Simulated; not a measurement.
# Be3Ir: energies, forces and stress near the listed structure, part 2 of 2

Aim: see how energy, forces, stress and gap of Be3Ir answer to further strains and shifts, swapped elements, distortions that keep the symmetry. Nothing is relaxed unless a step says so.

DFT PBEsol, scalar-relativistic, plane waves, PAW.

## Step 8: One element swapped, cell strained: Ir → Co, first probe

The change: Co takes all sites of Ir, and lengths are scaled by 0.979 as a first guess of the size; strain xx, yy, zz, yz, xz, xy = +6.4, +6.4, +0.4, +0.0, +0.0, +0.0 %.

input.yaml

```yaml
crystal:
  lattice:
    - [-1.6991155478, 1.6991155478, 3.5626090297]
    - [1.6991155478, -1.6991155478, 3.5626090297]
    - [1.6991155478, 1.6991155478, -3.5626090297]
  atoms:
    - { symbol: Be, position: [0.75, 0.25, 0.5] }
    - { symbol: Be, position: [0.25, 0.75, 0.5] }
    - { symbol: Be, position: [0.5, 0.5, 0.0] }
    - { symbol: Co, position: [0.0, 0.0, 0.0], spin: 3.0 }
basis:
  ecutwfc: 420
kpoints:
  mp_grid: { grid: [8, 8, 8] }
hamiltonian:
  xc: pbesol
scf:
  occupations: { method: gaussian, width: 0.1 }
  lower_state_search: "off"
output:
  forces: true
  stress: true
  eigenvalues: true
  populations: true
magnetization:
  spin_polarized: true
```

Launch:

```bash
dft run input.yaml --threads 1 --pin off --max-ram 1331MiB --backend cpu --events-out ev --progress --plain --runs-dir out
```

Log:

```text
Warning: RAYON_NUM_THREADS=1 ignored (pool sized by the plan → 1); use --threads N
Engine: dft, aarch64-unknown-linux-gnu
Pseudopotentials: kind: paw
Pseudopotential: Be, paw, valence charge 2, recommended cutoff 420 eV (normal), Be.paw
Pseudopotential: Co, paw, valence charge 17, recommended cutoff 420 eV (normal), Co.paw
Functional definition: PBEsol
  exchange = pbesol_x
  correlation = pbesol_c
Crystal: 4 atoms, lattice volume = 41.141 Å³
Basis set: ecut = 420 eV, 795 PW (Γ), exchange–correlation on 60×60×60 points (8 copies of the dense FFT grid, shifted against one another)
Bands: 17, of which v1, the nominal top of the filled ones, is band 12 counted from 1 (11 counted from 0)
Symmetry: 16 space group operations
Space group: I4/mmm (ITA 139), of the structure as read, at distance tolerance 3.5e-5 Å
Magnetic group: BNS 139.531 (UNI 1191), of the structure as read, at distance tolerance 3.5e-5 Å
k-points: 59 of 512
Non-local potential: Be, projectors of the file, l = 0: 2, l = 1: 2, l = 2: 1
Non-local potential: Co, projectors of the file, l = 0: 3, l = 1: 2, l = 2: 3, l = 3: 1
PAW form: soft (Blöchl's): semilocal exchange-correlation on the pseudo side does not see the compensation charge
PAW frozen core: Be, regenerated for the run's functional, and the local potential with it (the file was generated under x = pbe(κ = 0.804, μ = 0.2195149727645171), c = pbe(β = 0.06672455060314922))
PAW frozen core: Co, regenerated for the run's functional, and the local potential with it (the file was generated under x = pbe(κ = 0.804, μ = 0.2195149727645171), c = pbe(β = 0.06672455060314922))
PAW one-centre angular grid: Be, 110 points (default); XC on 64 Gauss nodes
PAW one-centre angular grid: Co, 590 points (default); XC on 64 Gauss nodes
Initial density: superposition of atomic densities (chi_scale 0.1, normalization cell)
Starting moments: Σ|m| = 3 μB on 1 of 4 sites
Initial wavefunctions: pseudopotential atomic-orbital guess
Functional: x = pbesol(κ = 0.804, μ = 0.12345679012345678), c = pbesol(β = 0.046)
iter 1 solved again at ethr=7.49e-4 eV; its pass at ethr=3.10e-3 eV (dr2=1.72e-1 eV) is discarded
SCF iter   1: F=—  HF=-5363.603859 eV  |F-HF|=—  |Δ(HF+E_count)|=         —  Δρ=9.47e-2 (↑9.47e-2 ↓9.15e-2)  dr2=1.73e-1  dr2_m=3.21e0  M=1.241 μB ∫|m|=1.823 μB  β_m=0.30  ethr=7.49e-4  ⟨swp⟩=1.0  Hψ=11997  notcnv=0
Mixer restart at iter 1: flushing history
preconditioner: auto → Kerker (q_TF=auto, 2.476 Å⁻¹)  [metal: Δε(μ)=0.070 eV  Ē_g=7.557 eV  σ=0.100 eV  W_gap=0.35  n_scr=10 (ndim 8)  ℏωp=22.4 eV  f_vac=0.000  D(μ)=1.12/eV (n_scr^D=10)]
spin=Collinear: Kerker preconditioning applied to the charge; magnetization (m = ρ↑ − ρ↓) channel mixes plain (no charge-response kernel on spin).
spin-set hold released at iteration 1 (the charge has settled, or the pull on large starting moments outlasts its swing): the magnetisation degrees of freedom join the quasi-Newton model from the next iteration; the mixer history was flushed
SCF iter   2: F=—  HF=-5363.841250 eV  |F-HF|=—  |Δ(HF+E_count)|=   2.37e-1  Δρ=7.32e-2 (↑7.28e-2 ↓7.32e-2)  dr2=1.27e-1  dr2_m=1.98e0  M=1.189 μB ∫|m|=1.690 μB  β_m=0.60  ethr=7.49e-4  ⟨swp⟩=1.9  Hψ=2301  notcnv=0
SCF iter   3: F=—  HF=-5364.206953 eV  |F-HF|=—  |Δ(HF+E_count)|=   3.66e-1  Δρ=2.79e-2 (↑2.79e-2 ↓1.29e-2)  dr2=4.56e-1  dr2_m=2.13e-2  M=0.994 μB ∫|m|=1.278 μB  β_m=0.48  ethr=5.52e-4  ⟨swp⟩=2.6  Hψ=3553  notcnv=0  defer=3
SCF iter   4: F=—  HF=-5364.184224 eV  |F-HF|=—  |Δ(HF+E_count)|=   2.27e-2  Δρ=2.45e-2 (↑5.68e-3 ↓2.45e-2)  dr2=1.22e-1  dr2_m=8.25e-2  M=0.783 μB ∫|m|=1.077 μB  β_m=0.64  ethr=5.52e-4  ⟨swp⟩=2.1  Hψ=3908  notcnv=0  defer=71
SCF iter   5: F=—  HF=-5364.191414 eV  |F-HF|=—  |Δ(HF+E_count)|=   7.19e-3  Δρ=1.67e-2 (↑1.67e-3 ↓1.67e-2)  dr2=7.16e-2  dr2_m=3.13e-2  M=0.738 μB ∫|m|=0.970 μB  β_m=0.82  ethr=5.31e-4  ⟨swp⟩=1.5  Hψ=2234  notcnv=0  defer=71
SCF iter   6: F=—  HF=-5364.195180 eV  |F-HF|=—  |Δ(HF+E_count)|=   3.77e-3  Δρ=4.73e-3 (↑4.73e-3 ↓2.10e-3)  dr2=1.30e-2  dr2_m=9.68e-4  M=0.729 μB ∫|m|=0.890 μB  β_m=0.90  ethr=3.11e-4  ⟨swp⟩=1.5  Hψ=2506  notcnv=0  defer=69
SCF iter   7: F=—  HF=-5364.196189 eV  |F-HF|=—  |Δ(HF+E_count)|=   1.01e-3  Δρ=2.06e-3 (↑1.66e-3 ↓2.06e-3)  dr2=1.11e-4  dr2_m=1.27e-3  M=0.647 μB ∫|m|=0.793 μB  β_m=0.95  ethr=5.65e-5  ⟨swp⟩=1.5  Hψ=2464  notcnv=0  defer=52
SCF iter   8: F=—  HF=-5364.197459 eV  |F-HF|=—  |Δ(HF+E_count)|=   1.27e-3  Δρ=4.39e-3 (↑5.92e-4 ↓4.39e-3)  dr2=5.09e-3  dr2_m=2.09e-3  M=0.583 μB ∫|m|=0.723 μB  β_m=0.95  ethr=4.85e-7  ⟨swp⟩=2.1  Hψ=3326  notcnv=0  defer=52
[... 22 lines left out ...]
SCF iter  31: F=—  HF=-5364.199004 eV  |F-HF|=—  |Δ(HF+E_count)|=   4.70e-4  Δρ=1.29e-3 (↑1.29e-3 ↓2.89e-4)  dr2=3.65e-4  dr2_m=2.09e-4  M=0.435 μB ∫|m|=0.554 μB  β_m=0.40  ethr=8.35e-8  ⟨swp⟩=2.5  Hψ=3751  notcnv=0  defer=80
SCF iter  32: F=—  HF=-5364.197920 eV  |F-HF|=—  |Δ(HF+E_count)|=   1.08e-3  Δρ=1.39e-3 (↑1.39e-3 ↓3.42e-4)  dr2=3.98e-4  dr2_m=2.62e-4  M=0.542 μB ∫|m|=0.675 μB  β_m=0.69  ethr=8.35e-8  ⟨swp⟩=3.0  Hψ=4061  notcnv=0  defer=80
SCF iter  33: F=—  HF=-5364.195942 eV  |F-HF|=—  |Δ(HF+E_count)|=   1.98e-3  Δρ=2.18e-3 (↑2.18e-3 ↓8.49e-4)  dr2=6.60e-4  dr2_m=8.32e-4  M=0.668 μB ∫|m|=0.817 μB  β_m=0.93  ethr=8.35e-8  ⟨swp⟩=3.4  Hψ=4585  notcnv=0  defer=77  recentre
SCF iter  34: F=—  HF=-5364.198938 eV  |F-HF|=—  |Δ(HF+E_count)|=   3.00e-3  Δρ=1.17e-3 (↑1.17e-3 ↓4.15e-4)  dr2=2.18e-4  dr2_m=2.13e-4  M=0.441 μB ∫|m|=0.560 μB  β_m=0.24  ethr=8.35e-8  ⟨swp⟩=3.4  Hψ=5261  notcnv=0  defer=73
SCF iter  35: F=—  HF=-5364.197949 eV  |F-HF|=—  |Δ(HF+E_count)|=   9.89e-4  Δρ=1.34e-3 (↑1.34e-3 ↓3.57e-4)  dr2=3.53e-4  dr2_m=2.45e-4  M=0.540 μB ∫|m|=0.670 μB  β_m=0.20  ethr=8.35e-8  ⟨swp⟩=2.9  Hψ=4283  notcnv=0  defer=75
SCF iter  36: F=—  HF=-5364.200755 eV  |F-HF|=—  |Δ(HF+E_count)|=   2.81e-3  Δρ=2.62e-3 (↑2.62e-3 ↓8.09e-4)  dr2=1.22e-3  dr2_m=1.07e-3  M=0.308 μB ∫|m|=0.415 μB  β_m=0.04  ethr=8.35e-8  ⟨swp⟩=3.7  Hψ=4999  notcnv=0  defer=75  recentre
SCF iter  37: F=—  HF=-5364.196345 eV  |F-HF|=—  |Δ(HF+E_count)|=   4.41e-3  Δρ=2.02e-3 (↑2.02e-3 ↓6.44e-4)  dr2=6.68e-4  dr2_m=6.49e-4  M=0.648 μB ∫|m|=0.794 μB  β_m=0.15  ethr=8.35e-8  ⟨swp⟩=3.7  Hψ=5714  notcnv=0  defer=68
SCF iter  38: F=—  HF=-5364.171938 eV  |F-HF|=—  |Δ(HF+E_count)|=   2.44e-2  Δρ=1.22e-2 (↑1.22e-2 ↓6.43e-3)  dr2=1.31e-2  dr2_m=3.25e-2  M=1.003 μB ∫|m|=1.196 μB  β_m=0.59  ethr=8.35e-8  ⟨swp⟩=4.0  Hψ=5936  notcnv=0  defer=68  recentre
SCF iter  39: F=—  HF=-5364.197785 eV  |F-HF|=—  |Δ(HF+E_count)|=   2.58e-2  Δρ=1.47e-3 (↑1.47e-3 ↓3.34e-4)  dr2=5.10e-4  dr2_m=2.38e-4  M=0.554 μB ∫|m|=0.687 μB  ethr=8.35e-8  ⟨swp⟩=4.4  Hψ=12318  notcnv=0
Mixer restart at iter 39: flushing history
iteration 39: the SCF's residuals had fallen too slowly under its mixing. It goes on by minimising its free energy, and can end on another state than longer mixing would; under `scf.algorithm: density_mixing` no SCF does so, but by `scf.convergence.dm_fallback`
Error: SIGTERM received: cancelled by the caller after 39 completed SCF iterations
```

Run time: 25 s. Hardware: 1 thread of an Arm CPU, shared host.

It was stopped at the time limit.

## Step 9: All points side by side

This closing draws on all 2 parts.

```
step                                         case  energy (meV/atom)  pressure (GPa)  largest force (eV/Å)  gap on the mesh (eV)
   2                   a change within a subgroup               +0.0           -20.9                  0.44                  0.00
   3         a distortion that keeps the symmetry             -31.3*           -19.0                  0.00                  0.00
   5  one element swapped, cell strained: Ir → Au                n/a            39.1                  0.00                  0.00
   6                   a change within a subgroup              -85.7            -5.7                  0.84                  0.00
   7              a change within the space group             -80.9*             7.0                  0.00                  0.00
```

Energies are counted from step 2, with the smearing taken to zero; a star marks another k mesh, which can shift energies by itself, so starred rows don't rank against the others. Other atoms or functionals have another zero of energy (n/a). A gap of 0.00 means none on the mesh at this level.

Among the distorted cells of the listed formula and level the largest force, 0.84 eV/Å, acts on Be3 in step 6. The pressure is 7.0 GPa in the smallest cell and -20.9 GPa in the largest; between them shape and moved atoms count too. The distorted cells of the listed formula and level show no gap on the mesh. The runs treat Au, Ir without spin-orbit coupling.
